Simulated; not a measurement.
Write the native input for the program that does the following.

* Task: single point
* Functional: PBEsol
* Potentials or basis: built-in PAW
* Cutoff: 420 eV (not typed: the program's choice for these potentials)
* k mesh: 8 × 8 × 5
* Occupations: fermi-dirac, width 0.05 eV
* Spin: no spin polarisation

Crystal: TePdSe.

```
Te Pd Se
1.0
     3.92744    0.00000    0.00000
    -1.96372    3.40126    0.00000
     0.00000    0.00000    5.02889
Te Pd Se
1 1 1
Direct
  0.98623 0.00021 0.72498
  0.32797 0.66838 0.99683
  0.67425 0.34542 0.25363
```

The cell comes from a database or a generator and needn't be the stable form of this composition.

The cell isn't the ideal one: atoms moved at random, drawn with an rms of 0.05 Å.

These files were run (other wordings do the same):

input.yaml

```yaml
crystal:
  lattice:
    - [3.9274424298, 0.0, 0.0]
    - [-1.9637212149, 3.4012649161, 0.0]
    - [0.0, 0.0, 5.02889425]
  atoms:
    - { symbol: Te, position: [-0.013769, 0.000207, 0.724975] }
    - { symbol: Pd, position: [0.327973, 0.66838, -0.003169] }
    - { symbol: Se, position: [0.674249, 0.345422, 0.253626] }
hamiltonian:
  xc: pbesol
  pseudopotentials: { kind: paw }
kpoints:
  mp_grid: { grid: [8, 8, 5] }
scf:
  occupations: { method: fermi_dirac, width: 0.05 }
output:
  forces: true
  stress: true
  eigenvalues: true
  write_density: true
  write_potential: true
  elf: true
  volumetric_format: npy
```

Potentials or basis: built-in PAW.

The run is started by

```sh
$ dft run input.yaml --threads 2 --pin off --max-ram 5632MiB --backend cpu --events-out ev --progress --plain --runs-dir out
```

Results of the run:

```yaml
Pressure: -2.6 GPa
Largest_force: 0.388 eV/Å
Band_gap_on_the_k_mesh: none (metal or under the smearing width)
```

Caveat: the PAW data sets come from PBE, with cores solved anew for the run's functional, which leaves a small shift of forces and pressure.

Run time: 23 s on 2 threads of Intel(R) Xeon(R) Platinum 8259CL CPU @ 2.50GHz (Skylake/Cascade Lake), with other jobs on the host, peak memory 0.56 GiB.
